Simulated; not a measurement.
# Ni3Ge: a line through an energy map

How does the energy of Ni3Ge (Pm-3m, No. 221; 4 atoms in the cell) vary with total spin moment of the cell, held fixed, at volume per atom = 9.90 Å³?

Program: an electronic-structure code. Level of theory: DFT PBE, scalar-relativistic, plane waves, PAW. These are calculated values, not measurements.

56 further runs of the same task are left out: 56 set aside as unsound or not needed.

## Step 1: The system as given

It takes space group Pm-3m (No. 221, cubic). Conventional cell: a = 3.578 Å, b = 3.578 Å, c = 3.578 Å, α = 90.00°, β = 90.00°, γ = 90.00°. Around Ni (site symmetry 4/mmm) lie 8 Ni at 2.53 Å and 4 Ge at 2.53 Å. Ge (site symmetry m-3m) is surrounded by 12 Ni at 2.53 Å.

Structure file:

```
Ni Ge
1.0
     3.57777    0.00000    0.00000
     0.00000    3.57777    0.00000
     0.00000    0.00000    3.57777
Ni Ge
3 1
Cartesian
  1.7889 0.0000 1.7889
  0.0000 1.7889 1.7889
  1.7889 1.7889 0.0000
  0.0000 0.0000 0.0000
```

It goes back to an entry of the Materials Project, which need not be the stable form.

It is the result of an earlier relaxation at this level (volume 11.45 Å³/atom; gap on the mesh: none (metal)).

## Step 2: The scan

The energy is mapped over volume and a fixed ferromagnetic moment.

- volume per atom: 9 values from 9.39 to 13.51 Å³
- total spin moment of the cell, held fixed: 11 values from 0.0 to 3.0 μB

Nothing else is relaxed (shape and fractional coordinates fixed). Points are written as (first, second).

## Step 3: The run at (9.90 Å³, 0.0 μB)

Contents of input.yaml:

```yaml
crystal:
  lattice:
    - [3.408972839, 0.0, 0.0]
    - [0.0, 3.408972839, 0.0]
    - [0.0, 0.0, 3.408972839]
  atoms:
    - { symbol: Ni, position: [0.5, 0.0, 0.5] }
    - { symbol: Ni, position: [0.0, 0.5, 0.5] }
    - { symbol: Ni, position: [0.5, 0.5, 0.0] }
    - { symbol: Ge, position: [0.0, 0.0, 0.0] }
basis:
  ecutwfc: 520.0
kpoints:
  mp_grid: { grid: [12, 12, 12] }
hamiltonian:
  xc: pbe
scf:
  occupations: { method: gaussian, width: 0.15 }
  lower_state_search: "off"
output:
  forces: true
  stress: true
  eigenvalues: true
```

The run is started by

```console
dft run input.yaml --threads 4 --pin off --max-ram 8192MiB --backend cpu --events-out ev --progress --plain --runs-dir out
```

Log (excerpt; [...] marks lines left out):

```text
Warning: RAYON_NUM_THREADS=4 ignored (pool sized by the plan → 4); use --threads N
[...]
Pseudopotentials: kind: paw
Pseudopotential: Ni, paw, valence charge 18, recommended cutoff 420 eV (normal), Ni.paw
Pseudopotential: Ge, paw, valence charge 14, recommended cutoff 420 eV (normal), Ge.paw
Functional definition: PBE
[...]
Crystal: 4 atoms, lattice volume = 39.616 Å³
Basis set: ecut = 520 eV, 1045 PW (Γ), exchange–correlation on 54×54×54 points (8 copies of the dense FFT grid, shifted against one another)
Bands: 41, of which v1, the nominal top of the filled ones, is band 34 counted from 1 (33 counted from 0)
Symmetry: 48 space group operations
Space group: Pm-3m (ITA 221), of the structure as read, at distance tolerance 3.4e-5 Å
k-points: 84 of 1728
[...]
SCF iter   1: F=—  HF=-21814.645988 eV  |F-HF|=—  |Δ(HF+E_count)|=         —  Δρ=4.38e-3  dr2=5.49e-3  ethr=1.77e-3  ⟨swp⟩=5.6  Hψ=11816  notcnv=0  defer=9
[...]
SCF iter   8: F=-21814.643888 eV  HF=-21814.643888 eV  |F-HF|=5.76e-9  |Δ(HF+E_count)|=   2.24e-8  Δρ=6.94e-6  dr2=1.09e-8  ethr=1.47e-10  ⟨swp⟩=9.0  Hψ=16462  notcnv=0
[...]
SCF converged after 8 iterations
Free energy (F): -21814.643888 eV
[...]
E sigma→0 (E₀):  -21814.634020 eV
Entropy (-TS):   -0.019735 eV (-4.934 meV/atom)
Fermi energy:    21.311430 eV
[...]
--- Forces (eV/Å), atoms counted from 1 ---
  atom   1  Ni     0.00000000    -0.00000000     0.00000000
  atom   2  Ni     0.00000000     0.00000000    -0.00000000
  atom   3  Ni     0.00000000     0.00000000    -0.00000000
  atom   4  Ge    -0.00000000     0.00000000     0.00000000
[...]
--- Stress (GPa, compression-positive) ---
       39.281692      -0.000000      -0.000000
        0.000000      39.281692       0.000000
       -0.000000       0.000000      39.281692
  P = ⅓ Tr σ = 39.2817 GPa (392.817 kbar)
--- Band table (eV; the first three rows and the last of 84) ---
[...]
```

It took 2.2 s on 4 threads of Intel Xeon Platinum 8488C (Sapphire Rapids), shared host; peak memory 0.52 GiB.

## Step 4: Grid point (9.90 Å³, 0.3 μB)

Contents of input.yaml:

```yaml
crystal:
  lattice:
    - [3.408972839, 0.0, 0.0]
    - [0.0, 3.408972839, 0.0]
    - [0.0, 0.0, 3.408972839]
  atoms:
    - { symbol: Ni, position: [0.5, 0.0, 0.5], spin: 0.1 }
    - { symbol: Ni, position: [0.0, 0.5, 0.5], spin: 0.1 }
    - { symbol: Ni, position: [0.5, 0.5, 0.0], spin: 0.1 }
    - { symbol: Ge, position: [0.0, 0.0, 0.0] }
basis:
  ecutwfc: 520.0
kpoints:
  mp_grid: { grid: [12, 12, 12] }
hamiltonian:
  xc: pbe
scf:
  occupations: { method: gaussian, width: 0.15 }
  lower_state_search: "off"
output:
  forces: true
  stress: true
  eigenvalues: true
  populations: true
magnetization:
  spin_polarized: true
  initial_magnetization: 0.3
  spin_locking: { lock_magnetization: hard }
```

The run is started by

```console
dft run input.yaml --threads 4 --pin off --max-ram 8192MiB --backend cpu --events-out ev --progress --plain --runs-dir out
```

Log (excerpt; [...] marks lines left out):

```text
[...]
SCF converged after 10 iterations
Stability checked in part: among states of this total moment the steps that led to this state did not find it unstable. No probe was made; neither looks for a lower state of another moment (fixed_total_moment; see scf.lower_state_search)
Magnetization: 0.3000 μB (34.1500 up, 33.8500 down)
Absolute magnetization: 0.3471 μB (∫|ρ↑−ρ↓|, with the PAW one-centre terms)
Spin contamination: 0.0012 ħ² per cell (⟨S²⟩ above its minimum at these occupations)
Per-site moments (μB) at R_I (Å): [(0.10680341955907682, 0.9943344721767833), (0.10680341955907748, 0.9943344721767833), (0.10680341955907792, 0.9943344721767833), (-0.0023930118240519486, 0.9943344721767833)]
Free energy (F): -21814.626608 eV
[...]
E sigma→0 (E₀):  -21814.615865 eV
Entropy (-TS):   -0.021485 eV (-5.371 meV/atom)
Fermi energy:    21.387625 (↑ 21.520575, ↓ 21.254675) eV
[...]
--- Forces (eV/Å), atoms counted from 1 ---
  atom   1  Ni    -0.00000000    -0.00000000     0.00000000
  atom   2  Ni     0.00000000    -0.00000000    -0.00000000
  atom   3  Ni     0.00000000     0.00000000    -0.00000000
  atom   4  Ge    -0.00000000    -0.00000000     0.00000000
[...]
--- Stress (GPa, compression-positive) ---
       39.417343       0.000000       0.000000
        0.000000      39.417343       0.000000
        0.000000       0.000000      39.417343
  P = ⅓ Tr σ = 39.4173 GPa (394.173 kbar)
--- Band table (eV; the first three rows and the last of 168) ---
[...]
--- Löwdin populations: 4 sites ---
  site symbol       q [e]    m [muB]
     0     Ni     17.6344     0.1038
     1     Ni     17.6344     0.1038
     2     Ni     17.6344     0.1038
     3     Ge     14.4852    -0.0010
  spilling = 0.008992 (of n_electrons = 68.000000)
```

Run time: 5.2 s. Hardware: 4 threads of Intel Xeon Platinum 8488C (Sapphire Rapids), shared host; peak memory 0.6 GiB.

## Step 5: Point (9.90 Å³, 0.6 μB)

Contents of input.yaml:

```yaml
crystal:
  lattice:
    - [3.408972839, 0.0, 0.0]
    - [0.0, 3.408972839, 0.0]
    - [0.0, 0.0, 3.408972839]
  atoms:
    - { symbol: Ni, position: [0.5, 0.0, 0.5], spin: 0.2 }
    - { symbol: Ni, position: [0.0, 0.5, 0.5], spin: 0.2 }
    - { symbol: Ni, position: [0.5, 0.5, 0.0], spin: 0.2 }
    - { symbol: Ge, position: [0.0, 0.0, 0.0] }
basis:
  ecutwfc: 520.0
kpoints:
  mp_grid: { grid: [12, 12, 12] }
hamiltonian:
  xc: pbe
scf:
  occupations: { method: gaussian, width: 0.15 }
  lower_state_search: "off"
output:
  forces: true
  stress: true
  eigenvalues: true
  populations: true
magnetization:
  spin_polarized: true
  initial_magnetization: 0.6
  spin_locking: { lock_magnetization: hard }
```

The run is started by

```console
dft run input.yaml --threads 4 --pin off --max-ram 8192MiB --backend cpu --events-out ev --progress --plain --runs-dir out
```

Log (excerpt; [...] marks lines left out):

```text
[...]
SCF converged after 10 iterations
Stability checked in part: among states of this total moment the steps that led to this state did not find it unstable. No probe was made; neither looks for a lower state of another moment (fixed_total_moment; see scf.lower_state_search)
Magnetization: 0.6000 μB (34.3000 up, 33.7000 down)
Absolute magnetization: 0.6576 μB (∫|ρ↑−ρ↓|, with the PAW one-centre terms)
Spin contamination: 0.0033 ħ² per cell (⟨S²⟩ above its minimum at these occupations)
Per-site moments (μB) at R_I (Å): [(0.20741065731904432, 0.9943344721767833), (0.2074106573190441, 0.9943344721767833), (0.20741065731904418, 0.9943344721767833), (0.0016581779316374523, 0.9943344721767833)]
Free energy (F): -21814.568020 eV
[...]
E sigma→0 (E₀):  -21814.553277 eV
Entropy (-TS):   -0.029486 eV (-7.372 meV/atom)
Fermi energy:    21.454937 (↑ 21.699485, ↓ 21.210388) eV
[...]
--- Forces (eV/Å), atoms counted from 1 ---
  atom   1  Ni     0.00000000    -0.00000000     0.00000000
  atom   2  Ni     0.00000000     0.00000000    -0.00000000
  atom   3  Ni     0.00000000     0.00000000     0.00000000
  atom   4  Ge    -0.00000000    -0.00000000    -0.00000000
[...]
--- Stress (GPa, compression-positive) ---
       39.880390       0.000000       0.000000
        0.000000      39.880390       0.000000
        0.000000       0.000000      39.880390
  P = ⅓ Tr σ = 39.8804 GPa (398.804 kbar)
--- Band table (eV; the first three rows and the last of 168) ---
[...]
--- Löwdin populations: 4 sites ---
  site symbol       q [e]    m [muB]
     0     Ni     17.6272     0.1996
     1     Ni     17.6272     0.1996
     2     Ni     17.6272     0.1996
     3     Ge     14.5063     0.0188
  spilling = 0.009004 (of n_electrons = 68.000000)
```

Run time: 5.9 s. Hardware: 4 threads of Intel Xeon Platinum 8488C (Sapphire Rapids), shared host; peak memory 0.6 GiB.

## Step 6: Grid point (9.90 Å³, 0.9 μB)

Contents of input.yaml:

```yaml
crystal:
  lattice:
    - [3.408972839, 0.0, 0.0]
    - [0.0, 3.408972839, 0.0]
    - [0.0, 0.0, 3.408972839]
  atoms:
    - { symbol: Ni, position: [0.5, 0.0, 0.5], spin: 0.3 }
    - { symbol: Ni, position: [0.0, 0.5, 0.5], spin: 0.3 }
    - { symbol: Ni, position: [0.5, 0.5, 0.0], spin: 0.3 }
    - { symbol: Ge, position: [0.0, 0.0, 0.0] }
basis:
  ecutwfc: 520.0
kpoints:
  mp_grid: { grid: [12, 12, 12] }
hamiltonian:
  xc: pbe
scf:
  occupations: { method: gaussian, width: 0.15 }
  lower_state_search: "off"
output:
  forces: true
  stress: true
  eigenvalues: true
  populations: true
magnetization:
  spin_polarized: true
  initial_magnetization: 0.9
  spin_locking: { lock_magnetization: hard }
```

The run is started by

```console
dft run input.yaml --threads 4 --pin off --max-ram 8192MiB --backend cpu --events-out ev --progress --plain --runs-dir out
```

Log (excerpt; [...] marks lines left out):

```text
[...]
SCF converged after 10 iterations
Stability checked in part: among states of this total moment the steps that led to this state did not find it unstable. No probe was made; neither looks for a lower state of another moment (fixed_total_moment; see scf.lower_state_search)
Magnetization: 0.9000 μB (34.4500 up, 33.5500 down)
Absolute magnetization: 0.9701 μB (∫|ρ↑−ρ↓|, with the PAW one-centre terms)
Spin contamination: 0.0062 ħ² per cell (⟨S²⟩ above its minimum at these occupations)
Per-site moments (μB) at R_I (Å): [(0.3072450743494233, 0.9943344721767833), (0.3072450743494224, 0.9943344721767833), (0.3072450743494225, 0.9943344721767833), (0.006882283951930333, 0.9943344721767833)]
Free energy (F): -21814.485537 eV
[...]
E sigma→0 (E₀):  -21814.468495 eV
Entropy (-TS):   -0.034084 eV (-8.521 meV/atom)
Fermi energy:    21.476111 (↑ 21.777219, ↓ 21.175004) eV
[...]
--- Forces (eV/Å), atoms counted from 1 ---
  atom   1  Ni    -0.00000000    -0.00000000     0.00000000
  atom   2  Ni     0.00000000    -0.00000000     0.00000000
  atom   3  Ni     0.00000000    -0.00000000     0.00000000
  atom   4  Ge    -0.00000000     0.00000000     0.00000000
[...]
--- Stress (GPa, compression-positive) ---
       40.590320      -0.000000       0.000000
        0.000000      40.590320       0.000000
       -0.000000       0.000000      40.590320
  P = ⅓ Tr σ = 40.5903 GPa (405.903 kbar)
--- Band table (eV; the first three rows and the last of 168) ---
[...]
--- Löwdin populations: 4 sites ---
  site symbol       q [e]    m [muB]
     0     Ni     17.6192     0.2944
     1     Ni     17.6192     0.2944
     2     Ni     17.6192     0.2944
     3     Ge     14.5301     0.0417
  spilling = 0.009004 (of n_electrons = 68.000000)
```

Wall time 5.3 s (4 threads of Intel Xeon Platinum 8488C (Sapphire Rapids), shared host); peak memory 0.6 GiB.

## Step 7: Point (9.90 Å³, 1.2 μB)

Contents of input.yaml:

```yaml
crystal:
  lattice:
    - [3.408972839, 0.0, 0.0]
    - [0.0, 3.408972839, 0.0]
    - [0.0, 0.0, 3.408972839]
  atoms:
    - { symbol: Ni, position: [0.5, 0.0, 0.5], spin: 0.4 }
    - { symbol: Ni, position: [0.0, 0.5, 0.5], spin: 0.4 }
    - { symbol: Ni, position: [0.5, 0.5, 0.0], spin: 0.4 }
    - { symbol: Ge, position: [0.0, 0.0, 0.0] }
basis:
  ecutwfc: 520.0
kpoints:
  mp_grid: { grid: [12, 12, 12] }
hamiltonian:
  xc: pbe
scf:
  occupations: { method: gaussian, width: 0.15 }
  lower_state_search: "off"
output:
  forces: true
  stress: true
  eigenvalues: true
  populations: true
magnetization:
  spin_polarized: true
  initial_magnetization: 1.2
  spin_locking: { lock_magnetization: hard }
```

The run is started by

```console
dft run input.yaml --threads 4 --pin off --max-ram 8192MiB --backend cpu --events-out ev --progress --plain --runs-dir out
```

Log (excerpt; [...] marks lines left out):

```text
Warning: output.stress: scf.convergence.dr2_threshold = 1e-7 eV (the SCF's general default) is looser than the 4e-10 eV advised for a printed stress (1e-10 eV for each atom of the cell: 4). What an SCF threshold leaves in a stress goes as its square root, and in the free energy as the [...]
Warning: RAYON_NUM_THREADS=4 ignored (pool sized by the plan → 4); use --threads N
[...]
[... 4 set-up lines as earlier in the session ...]
[...]
Crystal: 4 atoms, lattice volume = 39.616 Å³
Basis set: ecut = 520 eV, 1045 PW (Γ), exchange–correlation on 54×54×54 points (8 copies of the dense FFT grid, shifted against one another)
Bands: 42, of which v1, the nominal top of the filled ones, is band 34 counted from 1 (33 counted from 0)
[... 2 set-up lines as earlier in the session ...]
[...]
Per-site moments (μB) at R_I (Å): [(0.4054481382185875, 0.9943344721767833), (0.4054481382185877, 0.9943344721767833), (0.40544813821858766, 0.9943344721767833), (0.013823103037007282, 0.9943344721767833)]
Free energy (F): -21814.388028 eV
[...]
E sigma→0 (E₀):  -21814.371601 eV
Entropy (-TS):   -0.032854 eV (-8.213 meV/atom)
Fermi energy:    21.481261 (↑ 21.831123, ↓ 21.131400) eV
[...]
--- Forces (eV/Å), atoms counted from 1 ---
  atom   1  Ni    -0.00000000    -0.00000000    -0.00000000
  atom   2  Ni     0.00000000    -0.00000000     0.00000000
  atom   3  Ni     0.00000000    -0.00000000    -0.00000000
  atom   4  Ge    -0.00000000    -0.00000000    -0.00000000
[...]
--- Stress (GPa, compression-positive) ---
       41.461774       0.000000       0.000000
        0.000000      41.461774       0.000000
       -0.000000       0.000000      41.461774
  P = ⅓ Tr σ = 41.4618 GPa (414.618 kbar)
--- Band table (eV; the first three rows and the last of 168) ---
[...]
--- Löwdin populations: 4 sites ---
  site symbol       q [e]    m [muB]
     0     Ni     17.6105     0.3874
     1     Ni     17.6105     0.3874
     2     Ni     17.6105     0.3874
     3     Ge     14.5563     0.0693
  spilling = 0.009003 (of n_electrons = 68.000000)
```

Run time: 5.6 s. Hardware: 4 threads of Intel Xeon Platinum 8488C (Sapphire Rapids), shared host; peak memory 0.61 GiB.

## Step 8: The run at (9.90 Å³, 1.8 μB)

Contents of input.yaml:

```yaml
crystal:
  lattice:
    - [3.408972839, 0.0, 0.0]
    - [0.0, 3.408972839, 0.0]
    - [0.0, 0.0, 3.408972839]
  atoms:
    - { symbol: Ni, position: [0.5, 0.0, 0.5], spin: 0.6 }
    - { symbol: Ni, position: [0.0, 0.5, 0.5], spin: 0.6 }
    - { symbol: Ni, position: [0.5, 0.5, 0.0], spin: 0.6 }
    - { symbol: Ge, position: [0.0, 0.0, 0.0] }
basis:
  ecutwfc: 520.0
kpoints:
  mp_grid: { grid: [12, 12, 12] }
hamiltonian:
  xc: pbe
scf:
  occupations: { method: gaussian, width: 0.15 }
  lower_state_search: "off"
output:
  forces: true
  stress: true
  eigenvalues: true
  populations: true
magnetization:
  spin_polarized: true
  initial_magnetization: 1.8
  spin_locking: { lock_magnetization: hard }
```

The run is started by

```console
dft run input.yaml --threads 4 --pin off --max-ram 8192MiB --backend cpu --events-out ev --progress --plain --runs-dir out
```

Log (excerpt; [...] marks lines left out):

```text
[...]
SCF converged after 10 iterations
Stability checked in part: among states of this total moment the steps that led to this state did not find it unstable. No probe was made; neither looks for a lower state of another moment (fixed_total_moment; see scf.lower_state_search)
Magnetization: 1.8000 μB (34.9000 up, 33.1000 down)
Absolute magnetization: 1.8614 μB (∫|ρ↑−ρ↓|, with the PAW one-centre terms)
Spin contamination: 0.0124 ħ² per cell (⟨S²⟩ above its minimum at these occupations)
Per-site moments (μB) at R_I (Å): [(0.5890813438141171, 0.9943344721767833), (0.5890813438141168, 0.9943344721767833), (0.5890813438141166, 0.9943344721767833), (0.038745968945078535, 0.9943344721767833)]
Free energy (F): -21814.136461 eV
[...]
E sigma→0 (E₀):  -21814.125304 eV
Entropy (-TS):   -0.022314 eV (-5.578 meV/atom)
Fermi energy:    21.480959 (↑ 21.994939, ↓ 20.966979) eV
[...]
--- Forces (eV/Å), atoms counted from 1 ---
  atom   1  Ni     0.00000000    -0.00000000     0.00000000
  atom   2  Ni     0.00000000    -0.00000000     0.00000000
  atom   3  Ni     0.00000000    -0.00000000     0.00000000
  atom   4  Ge     0.00000000     0.00000000     0.00000000
[...]
--- Stress (GPa, compression-positive) ---
       43.492480       0.000000       0.000000
        0.000000      43.492480       0.000000
        0.000000       0.000000      43.492480
  P = ⅓ Tr σ = 43.4925 GPa (434.925 kbar)
--- Band table (eV; the first three rows and the last of 168) ---
[...]
--- Löwdin populations: 4 sites ---
  site symbol       q [e]    m [muB]
     0     Ni     17.5899     0.5582
     1     Ni     17.5899     0.5582
     2     Ni     17.5899     0.5582
     3     Ge     14.6168     0.1566
  spilling = 0.009022 (of n_electrons = 68.000000)
```

Wall time 5.4 s (4 threads of Intel Xeon Platinum 8488C (Sapphire Rapids), shared host); peak memory 0.61 GiB.

## Step 9: Point (9.90 Å³, 2.1 μB)

Contents of input.yaml:

```yaml
crystal:
  lattice:
    - [3.408972839, 0.0, 0.0]
    - [0.0, 3.408972839, 0.0]
    - [0.0, 0.0, 3.408972839]
  atoms:
    - { symbol: Ni, position: [0.5, 0.0, 0.5], spin: 0.7 }
    - { symbol: Ni, position: [0.0, 0.5, 0.5], spin: 0.7 }
    - { symbol: Ni, position: [0.5, 0.5, 0.0], spin: 0.7 }
    - { symbol: Ge, position: [0.0, 0.0, 0.0] }
basis:
  ecutwfc: 520.0
kpoints:
  mp_grid: { grid: [12, 12, 12] }
hamiltonian:
  xc: pbe
scf:
  occupations: { method: gaussian, width: 0.15 }
  lower_state_search: "off"
output:
  forces: true
  stress: true
  eigenvalues: true
  populations: true
magnetization:
  spin_polarized: true
  initial_magnetization: 2.1
  spin_locking: { lock_magnetization: hard }
```

The run is started by

```console
dft run input.yaml --threads 4 --pin off --max-ram 8192MiB --backend cpu --events-out ev --progress --plain --runs-dir out
```

Log (excerpt; [...] marks lines left out):

```text
[...]
SCF converged after 10 iterations
Stability checked in part: among states of this total moment the steps that led to this state did not find it unstable. No probe was made; neither looks for a lower state of another moment (fixed_total_moment; see scf.lower_state_search)
Magnetization: 2.1000 μB (35.0500 up, 32.9500 down)
Absolute magnetization: 2.1425 μB (∫|ρ↑−ρ↓|, with the PAW one-centre terms)
Spin contamination: 0.0124 ħ² per cell (⟨S²⟩ above its minimum at these occupations)
Per-site moments (μB) at R_I (Å): [(0.6729966360309408, 0.9943344721767833), (0.6729966360309408, 0.9943344721767833), (0.6729966360309408, 0.9943344721767833), (0.05845422002087142, 0.9943344721767833)]
Free energy (F): -21813.961427 eV
[...]
E sigma→0 (E₀):  -21813.948739 eV
Entropy (-TS):   -0.025377 eV (-6.344 meV/atom)
Fermi energy:    21.527497 (↑ 22.179392, ↓ 20.875602) eV
[...]
--- Forces (eV/Å), atoms counted from 1 ---
  atom   1  Ni     0.00000000    -0.00000000     0.00000000
  atom   2  Ni     0.00000000    -0.00000000     0.00000000
  atom   3  Ni     0.00000000    -0.00000000    -0.00000000
  atom   4  Ge    -0.00000000     0.00000000    -0.00000000
[...]
--- Stress (GPa, compression-positive) ---
       44.756859       0.000000       0.000000
       -0.000000      44.756859       0.000000
        0.000000       0.000000      44.756859
  P = ⅓ Tr σ = 44.7569 GPa (447.569 kbar)
--- Band table (eV; the first three rows and the last of 168) ---
[...]
--- Löwdin populations: 4 sites ---
  site symbol       q [e]    m [muB]
     0     Ni     17.5799     0.6345
     1     Ni     17.5799     0.6345
     2     Ni     17.5799     0.6345
     3     Ge     14.6474     0.2198
  spilling = 0.009011 (of n_electrons = 68.000000)
```

Run time: 6.5 s. Hardware: 4 threads of Intel Xeon Platinum 8488C (Sapphire Rapids), shared host; peak memory 0.62 GiB.

(Part 1 of 2 ends here.)
